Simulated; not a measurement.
# TaC (sextet): one geometry, many settings

Aim: run TaC (sextet) at one geometry under a spread of methods and options, and see what each costs and gives.

Program: an electronic-structure code, Gaussian basis. Level of theory: the settings change from run to run. These are calculated values, not measurements.

21 further runs of the same task are left out: 5 for a known fault of the program, 9 that didn't finish, 7 set aside as unsound or not needed.

**1. The geometry**

The geometry is a PBE0/def2-TZVP stationary point (not a proven minimum). No spin-orbit coupling is included. Elements past krypton take def2 core potentials.

2 atoms, charge 0, spin multiplicity 6.

Atoms are counted from 1 here; the program's logs count them from 0.

Bond lengths: Ta1–C2 1.984 Å.

**2. CCSD(T)/def2-SVP**

in.yaml

```yaml
crystal:
  periodic: [false, false, false]
  atoms:
    - {symbol: Ta, position_ang: [0.000000, 0.000000, 0.000000]}
    - {symbol: C, position_ang: [0.000000, 0.000000, 1.983800]}
basis:
  gaussian: {orbitals: def2-SVP}
magnetization: {spin_polarized: true, initial_magnetization: 5}
hamiltonian: {xc: {name: PBE0}}
correlation: {method: ccsd_t, electrons: outside_noble_gas}
```

On the command line:

```bash
$ dft run in.yaml --threads 1 --pin off --events-out ev --progress --plain --max-ram 2393MiB
```

The log of the run (excerpt; [...] marks lines left out):

```text
Functional definition: PBE0
  name "PBE0"
  cite "Adamo & Barone, J. Chem. Phys. 110, 6158 (1999) doi:10.1063/1.478522"
  cite "Perdew, Burke & Ernzerhof, Phys. Rev. Lett. 77, 3865 (1996) doi:10.1103/PhysRevLett.77.3865"
  parent pbe
[...]
461 factors; integrals over basis functions are off by at most 1.0e-3 eV
[...]
mean field -2577.53213472 eV, -94.7225588369 hartree, gradient 3.2e-6 eV, S^2 8.754236; 7 other end points of the search recorded, 0 dependent functions left out
5 core orbitals not correlated: weight in the atoms' cores, before any rotation towards them, 0.994 or more for the frozen orbitals, at most 0.004 for the correlated occupied ones
reference -2557.06560659 eV, -93.9704278008 hartree; 7, 2 occupied and 34, 39 virtual orbitals, 461 factors
second order -5.19929498 eV of doubles, -0.24008478 eV of singles
cycle   1  -4.92247197 eV  change    4.9e-1 eV  update   1.7e-1
[...]
cycle  16  -5.36390461 eV  change   -1.8e-6 eV  update   1.0e-5
perturbative correction -0.36972142 eV, -0.0135870116 hartree
Total energy: -2562.79923262 eV, -94.1811346711 hartree
```

It took 16 s on 1 thread of Intel Xeon at 2.50GHz, shared host.

From the report: ⟨S²⟩ of the determinant 8.754 (pure sextet: 8.75); correlation -5.7336 eV; T1 0.018; largest double amplitude 0.06. The orbitals are Kohn-Sham ones, so correlation energy and T1 don't compare with those on Hartree-Fock orbitals.

**3. MP2 on UHF/def2-SVP**

Edit in.yaml of step 2 so:

```diff
@@ -8,3 +8,3 @@
 magnetization: {spin_polarized: true, initial_magnetization: 5}
-hamiltonian: {xc: {name: PBE0}}
-correlation: {method: ccsd_t, electrons: outside_noble_gas}
+correlation: {method: mp2, electrons: all}
+output: {forces: true}
```

Launched as before.

The log of the run (excerpt; [...] marks lines left out):

```text
Functional definition: HF
  name "HF"
  cite "Fock, Z. Phys. 61, 126 (1930) doi:10.1007/BF01340294"
  parent pbe
[...]
461 factors; integrals over basis functions are off by at most 1.0e-3 eV
[...]
mean field -2557.73865503 eV, -93.9951618750 hartree, gradient 2.3e-6 eV, S^2 9.397493; 28 other end points of the search recorded, 0 dependent functions left out
reference -2557.73865503 eV, -93.9951618750 hartree; 12, 7 occupied and 34, 39 virtual orbitals, 461 factors
second order -6.72853312 eV of doubles, -0.00000000 eV of singles
[...]
Total energy: -2564.46718816 eV, -94.2424309065 hartree
Atom 0 at     0.000000     0.000000     0.000000 Å, force     0.000000     0.000000    -1.396054 eV/Å
Atom 1 at     0.000000     0.000000     1.983800 Å, force    -0.000000    -0.000000     1.396054 eV/Å
Dipole moment:    -0.000000     0.000000    -0.317596 e Å
```

It took 13 s on 1 thread of Intel Xeon at 2.50GHz, shared host.

From the report: ⟨S²⟩ of the determinant 9.397 (pure sextet: 8.75). The determinant is far from a pure spin state, so its energy mixes those of several spin states (harmless only where they are near-degenerate, as at dissociation).

**4. CISD/def2-SVP**

in.yaml

```yaml
crystal:
  periodic: [false, false, false]
  atoms:
    - {symbol: Ta, position_ang: [0.000000, 0.000000, 0.000000]}
    - {symbol: C, position_ang: [0.000000, 0.000000, 1.983800]}
basis:
  gaussian: {orbitals: def2-SVP}
magnetization: {spin_polarized: false, initial_magnetization: 5}
correlation: {active_space: {ras: {orbitals: [2, 5, 34], electrons: 9, max_holes: 2, max_particles: 2}, fixed_orbitals: true}}
scf: {lower_state_search: off}
```

Launched as before.

The log of the run:

```text
Functional definition: HF
  name "HF"
  cite "Fock, Z. Phys. 61, 126 (1930) doi:10.1007/BF01340294"
  parent pbe
  exchange = exact_x
  correlation = 0
these checks for a lower state are left out or cut short: stability, starts, cluster_reference, orbital_swaps, neighbouring_geometries, increment
461 factors; integrals over basis functions are off by at most 1.0e-3 eV
mean field evaluation 1: about -2555.6541 eV, gradient 1.2e1 eV
mean field evaluation 2: about -2555.6611 eV, gradient 1.2e1 eV
mean field evaluation 4: about -2556.9618 eV, gradient 5.0e0 eV
mean field evaluation 8: about -2557.2702 eV, gradient 3.4e-1 eV
mean field evaluation 16: about -2557.2734 eV, gradient 5.0e-6 eV
mean field -2557.27340850 eV, -93.9780643804 hartree, gradient 5.0e-6 eV, S^2 8.750000; 0 other end points of the search recorded, 0 dependent functions left out
reference -2557.27340850 eV, -93.9780643804 hartree; 12, 7 occupied and 34, 39 virtual orbitals, 461 factors
state -2562.13121928 eV, -94.1565856335 hartree
Total energy: -2562.13121928 eV, -94.1565856335 hartree
Checks for a lower state left out: stability, starts, cluster_reference, orbital_swaps, neighbouring_geometries, increment
```

Run time: 31 s. Hardware: 1 thread of Intel Xeon at 2.50GHz, shared host.

From the report: 58,295 determinants.

**5. CCSD(T) on UHF/def2-SVP**

in.yaml

```yaml
crystal:
  periodic: [false, false, false]
  atoms:
    - {symbol: Ta, position_ang: [0.000000, 0.000000, 0.000000]}
    - {symbol: C, position_ang: [0.000000, 0.000000, 1.983800]}
basis:
  gaussian: {orbitals: def2-SVP}
magnetization: {spin_polarized: true, initial_magnetization: 5}
correlation: {method: ccsd_t, electrons: valence}
```

Same command.

The log of the run (excerpt; [...] marks lines left out):

```text
Functional definition: HF
  name "HF"
  cite "Fock, Z. Phys. 61, 126 (1930) doi:10.1007/BF01340294"
  parent pbe
[...]
461 factors; integrals over basis functions are off by at most 1.0e-3 eV
[...]
mean field -2557.73865503 eV, -93.9951618750 hartree, gradient 2.3e-6 eV, S^2 9.397493; 39 other end points of the search recorded, 0 dependent functions left out
determinant -2557.73865503 eV, -93.9951618750 hartree, with singles and doubles -2565.44749397 eV, -94.2784564806 hartree
determinant -2557.50657668 eV, -93.9866331526 hartree, with singles and doubles -2565.64402690 eV, -94.2856789328 hartree
determinant -2557.45646718 eV, -93.9847916628 hartree, with singles and doubles -2565.71745799 eV, -94.2883774754 hartree
determinant -2557.41625749 eV, -93.9833139836 hartree, with singles and doubles -2565.75797562 eV, -94.2898664707 hartree
[...]
determinant -2557.45646718 eV, -93.9847916628 hartree, with singles and doubles -2565.74016853 eV, -94.2892120724 hartree
determinant -2557.41625749 eV, -93.9833139836 hartree, with singles and doubles -2565.76730011 eV, -94.2902091395 hartree
determinant -2557.26626314 eV, -93.9778017932 hartree, with singles and doubles -2565.55579619 eV, -94.2824365139 hartree
determinant -2557.19957853 eV, -93.9753511790 hartree, with singles and doubles -2565.56506272 eV, -94.2827770527 hartree
1 core orbitals not correlated: weight in the atoms' cores, before any rotation towards them, 1.000 or more for the frozen orbitals, at most 0.000 for the correlated occupied ones
reference -2557.41625749 eV, -93.9833139838 hartree; 11, 6 occupied and 34, 39 virtual orbitals, 461 factors
second order -8.03325841 eV of doubles, -0.00000000 eV of singles
cycle   1  -8.35103873 eV  change    3.9e-6 eV  update   1.1e-5
perturbative correction -0.42867394 eV, -0.0157534769 hartree
Total energy: -2566.19597016 eV, -94.3059624734 hartree
```

Run time: 86 s. Hardware: 1 thread of Intel Xeon at 2.50GHz, shared host.

From the report: ⟨S²⟩ of the determinant 8.810 (pure sextet: 8.75); correlation -8.7797 eV; T1 0.036; largest double amplitude 0.06.

**6. CCSD on UHF/def2-SVP**

Edit in.yaml of step 5 so:

```diff
@@ -8,2 +8,2 @@
 magnetization: {spin_polarized: true, initial_magnetization: 5}
-correlation: {method: ccsd_t, electrons: valence}
+correlation: {method: ccsd, electrons: valence}
```

Launched as before.

The log of the run (excerpt; [...] marks lines left out):

```text
Functional definition: HF
  name "HF"
  cite "Fock, Z. Phys. 61, 126 (1930) doi:10.1007/BF01340294"
  parent pbe
[...]
461 factors; integrals over basis functions are off by at most 1.0e-3 eV
[...]
mean field -2557.73865503 eV, -93.9951618750 hartree, gradient 2.3e-6 eV, S^2 9.397493; 39 other end points of the search recorded, 0 dependent functions left out
determinant -2557.73865503 eV, -93.9951618750 hartree, with singles and doubles -2565.44749397 eV, -94.2784564806 hartree
determinant -2557.50657668 eV, -93.9866331526 hartree, with singles and doubles -2565.64402690 eV, -94.2856789328 hartree
determinant -2557.45646718 eV, -93.9847916628 hartree, with singles and doubles -2565.71745799 eV, -94.2883774754 hartree
determinant -2557.41625749 eV, -93.9833139836 hartree, with singles and doubles -2565.75797562 eV, -94.2898664707 hartree
[...]
determinant -2557.45646718 eV, -93.9847916628 hartree, with singles and doubles -2565.74016853 eV, -94.2892120724 hartree
determinant -2557.41625749 eV, -93.9833139836 hartree, with singles and doubles -2565.76730011 eV, -94.2902091395 hartree
determinant -2557.26626314 eV, -93.9778017932 hartree, with singles and doubles -2565.55579619 eV, -94.2824365139 hartree
determinant -2557.19957853 eV, -93.9753511790 hartree, with singles and doubles -2565.56506272 eV, -94.2827770527 hartree
1 core orbitals not correlated: weight in the atoms' cores, before any rotation towards them, 1.000 or more for the frozen orbitals, at most 0.000 for the correlated occupied ones
reference -2557.41625749 eV, -93.9833139838 hartree; 11, 6 occupied and 34, 39 virtual orbitals, 461 factors
second order -8.03325841 eV of doubles, -0.00000000 eV of singles
cycle   1  -8.35103873 eV  change    3.9e-6 eV  update   1.1e-5
WARN: the results are in doubt because among natural orbitals full CI differs from the method by -0.141 eV
Total energy: -2565.76729622 eV, -94.2902089965 hartree
In doubt: among natural orbitals full CI differs from the method by -0.141 eV
```

Wall time 81 s (1 thread of Intel Xeon at 2.50GHz, shared host).

From the report: ⟨S²⟩ of the determinant 8.810 (pure sextet: 8.75); correlation -8.3510 eV; T1 0.036; largest double amplitude 0.06. The program marks this result as in doubt; its last lines say why.

**7. The runs in one table**

 † marks a result that the program doubts.

```tsv
level	correlated	functions	energy (eV)	time
CCSD(T)/def2-SVP (on PBE0 orbitals)	outside noble gas	46	-2562.7992	16 s
MP2 on UHF/def2-SVP	all	46	-2564.4672	13 s
CISD/def2-SVP	outside noble gas	46	-2562.1312	31 s
CCSD(T) on UHF/def2-SVP	valence	46	-2566.1960	86 s
CCSD on UHF/def2-SVP †	valence	46	-2565.7673	81 s
```

**8. Results**

| quantity | value |
| --- | --- |
| runs | 5 |
| quickest | MP2 on UHF/def2-SVP, 13 s |
| slowest | CCSD(T) on UHF/def2-SVP, 86 s |

In words: Total energies in different bases, with other cores or another treatment of relativity can't be set against each other. CCSD(T) on UHF/def2-SVP took 7 times as long as MP2 on UHF/def2-SVP; the jobs differ in more than the method.
